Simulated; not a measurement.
# CO on a InP(001) slab cut from the P6_3mc phase: a probe moved over the surface at fixed height, part 2 of 2

A grid of calculations on CO on a InP(001) slab cut from the P6_3mc phase (8 atoms of substrate and one adsorbate in a 1 × 1 cell), to see where the energy is lowest and how it rises around there.

DFT PBE+D3(BJ), scalar-relativistic, plane waves, PAW. The steps go on from the part before.

## 7. Point (0/6, 3/6) of the map's two axes

Input file input.yaml:

```yaml
crystal:
  lattice:
    - [4.15918628, 0.0, 0.0]
    - [-2.07959314, 3.6019609775, 0.0]
    - [0.0, 0.0, 29.8784374348]
  atoms:
    - { symbol: P, position: [0.3333333333, 0.6666666667, 0.1338758096] }
    - { symbol: In, position: [0.6666666667, 0.3333333333, 0.1626122984] }
    - { symbol: P, position: [0.6666666667, 0.3333333333, 0.2482115299] }
    - { symbol: In, position: [0.3333333333, 0.6666666667, 0.2769480187] }
    - { symbol: P, position: [0.3333333333, 0.6666666667, 0.3642952808] }
    - { symbol: In, position: [0.6666666667, 0.3333333333, 0.3912236504] }
    - { symbol: P, position: [0.6666666667, 0.3333333333, 0.4796780802] }
    - { symbol: In, position: [0.3333333333, 0.6666666667, 0.5063329522] }
    - { symbol: O, position: [0.3333333333, 1.1666666667, 0.6268211808] }
    - { symbol: C, position: [0.3333333333, 1.1666666667, 0.6653104761] }
basis:
  ecutwfc: 420
kpoints:
  mp_grid: { grid: [9, 9, 1] }
hamiltonian:
  xc: pbe
  pseudopotentials: { kind: paw, paw: { folder: soft_1 } }
  dispersion: d3bj
scf:
  occupations: { method: gaussian, width: 0.05 }
output:
  forces: true
  eigenvalues: true
efield:
  axis: 3
  dipole_correction: true
  ramp_width: 0.04
```

Command:

```
> dft run input.yaml --threads 1 --pin off --max-ram 3072MiB --backend cpu --events-out ev --progress --plain --runs-dir out
```

What it wrote, cut to the lines that bear on the results:

```text
[...]
SCF converged after 25 iterations
Free energy (F): -26232.798610 eV
[...]
E sigma→0 (E₀):  -26232.794274 eV
Entropy (-TS):   -0.008671 eV (-0.867 meV/atom)
Fermi energy:    1.271318 eV
Dipole field:    D = 0.075230 V/Å  (p = 0.186096 e·Å, saw-weighted, corrected)
Work function:   Φ+ = 3.8800 eV   Φ− = 6.1277 eV
Levels:          The Fermi level and band energies are counted from a zero that moves with the ramp; work functions are not
[...]
--- Forces (eV/Å), atoms counted from 1 ---
  atom   1  P     -0.00109351    -0.00063134     0.04840732
  atom   2  In    -0.00073964    -0.00042703    -0.49510613
  atom   3  P      0.00203616     0.00117558     0.67108560
  atom   4  In    -0.00093583    -0.00054030    -0.22556149
  atom   5  P     -0.00084284    -0.00048661     0.01181686
  atom   6  In    -0.00551854    -0.00318613    -0.00697600
  atom   7  P     -0.00297414    -0.00171712     0.01323344
  atom   8  In     0.01183363     0.00683215     0.02199469
[...]
--- Band table (eV; the first three rows and the last of 25) ---
[...]
```

It took 2 min on 1 thread of Arm Neoverse V2, shared host; peak memory 0.78 GiB.

From the log: work function 3.88 eV (top face), 6.13 eV (bottom face); dipole along +c 0.186 e·Å per cell.

## 8. Point (1/6, 2/6) of the map's two axes

input.yaml: that of step 7 with these lines changed.

```diff
@@ -14,4 +14,4 @@
     - { symbol: In, position: [0.3333333333, 0.6666666667, 0.5063329522] }
-    - { symbol: O, position: [0.3333333333, 1.1666666667, 0.6268211808] }
-    - { symbol: C, position: [0.3333333333, 1.1666666667, 0.6653104761] }
+    - { symbol: O, position: [0.5, 1.0, 0.6268211808] }
+    - { symbol: C, position: [0.5, 1.0, 0.6653104761] }
 basis:
```

Command:

```
> dft run input.yaml --threads 1 --pin off --max-ram 3072MiB --backend cpu --events-out ev --progress --plain --runs-dir out
```

What it wrote, cut to the lines that bear on the results:

```text
Warning: RAYON_NUM_THREADS=1 ignored (pool sized by the plan → 1); use --threads N
[...]
[... 6 set-up lines as earlier in the session ...]
[...]
Crystal: 10 atoms, lattice volume = 447.616 Å³
Basis set: ecut = 420 eV, 8601 PW (Γ), exchange–correlation on 60×60×400 points (8 copies of the dense FFT grid, shifted against one another)
Bands: 51, of which v1, the nominal top of the filled ones, is band 41 counted from 1 (40 counted from 0)
Symmetry: 2 space group operations
Space group: Cm (ITA 8), of the structure as read, at distance tolerance 7.6e-5 Å
[...]
SCF converged after 28 iterations
Free energy (F): -26232.790519 eV
[...]
E sigma→0 (E₀):  -26232.786300 eV
Entropy (-TS):   -0.008437 eV (-0.844 meV/atom)
Fermi energy:    1.303838 eV
Dipole field:    D = 0.078528 V/Å  (p = 0.194254 e·Å, saw-weighted, corrected)
Work function:   Φ+ = 3.7843 eV   Φ− = 6.1307 eV
Levels:          The Fermi level and band energies are counted from a zero that moves with the ramp; work functions are not
[...]
--- Forces (eV/Å), atoms counted from 1 ---
  atom   1  P      0.00000000     0.00015278     0.04897398
  atom   2  In     0.00000000    -0.00070394    -0.49689876
  atom   3  P      0.00000000     0.00159012     0.67327181
  atom   4  In     0.00000000    -0.00077949    -0.22762654
  atom   5  P      0.00000000    -0.00020106     0.01375554
  atom   6  In     0.00000000    -0.00406173    -0.01095533
  atom   7  P      0.00000000    -0.00356052     0.01441962
  atom   8  In     0.00000000    -0.00771028     0.00289764
[...]
--- Band table (eV; the first three rows and the last of 25) ---
[...]
```

Wall time 2.1 min (1 thread of Arm Neoverse V2, shared host); peak memory 0.78 GiB.

This gives work function 3.78 eV (top face), 6.13 eV (bottom face); dipole along +c 0.194 e·Å per cell.

## 9. Point (2/6, 1/6) of the map's two axes

input.yaml: that of step 8 with these lines changed.

```diff
@@ -14,4 +14,4 @@
     - { symbol: In, position: [0.3333333333, 0.6666666667, 0.5063329522] }
-    - { symbol: O, position: [0.5, 1.0, 0.6268211808] }
-    - { symbol: C, position: [0.5, 1.0, 0.6653104761] }
+    - { symbol: O, position: [0.6666666667, 0.8333333333, 0.6268211808] }
+    - { symbol: C, position: [0.6666666667, 0.8333333333, 0.6653104761] }
 basis:
```

Command:

```
> dft run input.yaml --threads 1 --pin off --max-ram 3072MiB --backend cpu --events-out ev --progress --plain --runs-dir out
```

What it wrote, cut to the lines that bear on the results:

```text
Warning: RAYON_NUM_THREADS=1 ignored (pool sized by the plan → 1); use --threads N
[...]
[... 6 set-up lines as earlier in the session ...]
[...]
Crystal: 10 atoms, lattice volume = 447.616 Å³
Basis set: ecut = 420 eV, 8601 PW (Γ), exchange–correlation on 60×60×400 points (8 copies of the dense FFT grid, shifted against one another)
Bands: 51, of which v1, the nominal top of the filled ones, is band 41 counted from 1 (40 counted from 0)
[... 2 set-up lines as earlier in the session ...]
[...]
SCF converged after 28 iterations
Free energy (F): -26232.791618 eV
[...]
E sigma→0 (E₀):  -26232.787356 eV
Entropy (-TS):   -0.008524 eV (-0.852 meV/atom)
Fermi energy:    1.305779 eV
Dipole field:    D = 0.078635 V/Å  (p = 0.194518 e·Å, saw-weighted, corrected)
Work function:   Φ+ = 3.7797 eV   Φ− = 6.1292 eV
Levels:          The Fermi level and band energies are counted from a zero that moves with the ramp; work functions are not
[...]
--- Forces (eV/Å), atoms counted from 1 ---
  atom   1  P      0.00108527     0.00062658     0.04897519
  atom   2  In     0.00026546     0.00015327    -0.49711999
  atom   3  P     -0.00081288    -0.00046931     0.67380660
  atom   4  In     0.00016442     0.00009493    -0.22818576
  atom   5  P      0.00050116     0.00028934     0.01433326
  atom   6  In     0.00167979     0.00096983    -0.01280719
  atom   7  P      0.00045204     0.00026099     0.01764150
  atom   8  In    -0.01829620    -0.01056331     0.00465337
[...]
--- Band table (eV; the first three rows and the last of 25) ---
[...]
```

It took 2.2 min on 1 thread of Arm Neoverse V2, shared host; peak memory 0.76 GiB.

This gives work function 3.78 eV (top face), 6.13 eV (bottom face); dipole along +c 0.195 e·Å per cell.

## 10. Point (1/6, 4/6) of the map's two axes

input.yaml: that of step 9 with these lines changed.

```diff
@@ -14,4 +14,4 @@
     - { symbol: In, position: [0.3333333333, 0.6666666667, 0.5063329522] }
-    - { symbol: O, position: [0.6666666667, 0.8333333333, 0.6268211808] }
-    - { symbol: C, position: [0.6666666667, 0.8333333333, 0.6653104761] }
+    - { symbol: O, position: [0.5, 1.3333333333, 0.6268211808] }
+    - { symbol: C, position: [0.5, 1.3333333333, 0.6653104761] }
 basis:
```

Command:

```
> dft run input.yaml --threads 1 --pin off --max-ram 3072MiB --backend cpu --events-out ev --progress --plain --runs-dir out
```

What it wrote, cut to the lines that bear on the results:

```text
[...]
SCF converged after 25 iterations
Free energy (F): -26232.797202 eV
[...]
E sigma→0 (E₀):  -26232.792928 eV
Entropy (-TS):   -0.008550 eV (-0.855 meV/atom)
Fermi energy:    1.270957 eV
Dipole field:    D = 0.075415 V/Å  (p = 0.186552 e·Å, saw-weighted, corrected)
Work function:   Φ+ = 3.8779 eV   Φ− = 6.1311 eV
Levels:          The Fermi level and band energies are counted from a zero that moves with the ramp; work functions are not
[...]
--- Forces (eV/Å), atoms counted from 1 ---
  atom   1  P     -0.00049391    -0.00040682     0.04845618
  atom   2  In    -0.00062085    -0.00003562    -0.49493416
  atom   3  P      0.00165337     0.00027974     0.67046466
  atom   4  In    -0.00074695    -0.00010632    -0.22476278
  atom   5  P     -0.00046059    -0.00021501     0.01095560
  atom   6  In    -0.00406822    -0.00067383    -0.00529300
  atom   7  P     -0.00273117    -0.00001338     0.01025982
  atom   8  In     0.00389223     0.00503665     0.01948687
[...]
--- Band table (eV; the first three rows and the last of 41) ---
[...]
```

Run time: 3.2 min. Hardware: 1 thread of Arm Neoverse V2, shared host; peak memory 0.93 GiB.

From the log: work function 3.88 eV (top face), 6.13 eV (bottom face); dipole along +c 0.187 e·Å per cell.

## 11. Energy over the grid

9 points were computed, 21 more follow by symmetry, and 6 have no value (skipped by design, atoms too close, or no result). Energies in meV, from the lowest computed point:

```
position of O9 along the second surface vector, from above In8 ↓, position of O9 along the first surface vector, from above In8 →   0/6   1/6  2/6  3/6   4/6   5/6
                                                                                                                              5/6  19.7  10.8  4.2  4.2  10.8  19.7
                                                                                                                              4/6   7.5   4.2  2.9  4.2   7.5   9.7
                                                                                                                              3/6   2.8   4.2  4.2  2.8     –     –
                                                                                                                              2/6   7.5  10.8  7.5    –   0.0     –
                                                                                                                              1/6  19.7  19.7  9.7    –     –   9.7
                                                                                                                              0/6  28.2  19.7  7.5  2.8   7.5  19.7
```

The work function of the top face (eV) at each point:

| position of O9 along the second surface vector, from above In8 ↓, position of O9 along the first surface vector, from above In8 → | 0/6 | 1/6 | 2/6 | 3/6 | 4/6 | 5/6 |
| --- | --- | --- | --- | --- | --- | --- |
| 5/6 | 3.64 | 3.78 | 3.88 | 3.88 | 3.78 | 3.64 |
| 4/6 | 3.82 | 3.88 | 3.90 | 3.88 | 3.82 | 3.78 |
| 3/6 | 3.88 | 3.88 | 3.88 | 3.88 | – | – |
| 2/6 | 3.82 | 3.78 | 3.82 | – | 3.88 | – |
| 1/6 | 3.64 | 3.64 | 3.78 | – | – | 3.78 |
| 0/6 | 3.45 | 3.64 | 3.82 | 3.88 | 3.82 | 3.64 |

## 12. What came out

What follows sums up all 2 parts.

| quantity | value |
| --- | --- |
| lowest point | a threefold hollow, (4/6, 2/6) of the map's two axes |
| highest computed point (blank points may lie higher) | (0/6, 0/6) of the map's two axes, 28.2 meV above the lowest |
| work function of the top face (eV) | 3.45 at (0/6, 0/6) of the map's two axes to 3.90 at (2/6, 4/6) of the map's two axes; 3.88 at the lowest point |
| time for all points | 19 min on 1 thread, shared host |

What this shows: The lowest computed point is at a threefold hollow, (4/6, 2/6) of the map's two axes. The highest computed point, the top site over a surface In atom, (0/6, 0/6) of the map's two axes, lies 28.2 meV above the lowest. The host is rigid and the atom is kept to this plane, so wells and barriers of the map are not those of diffusion. Spin polarisation is off in the runs that give these values; a magnetic solution could lie lower.
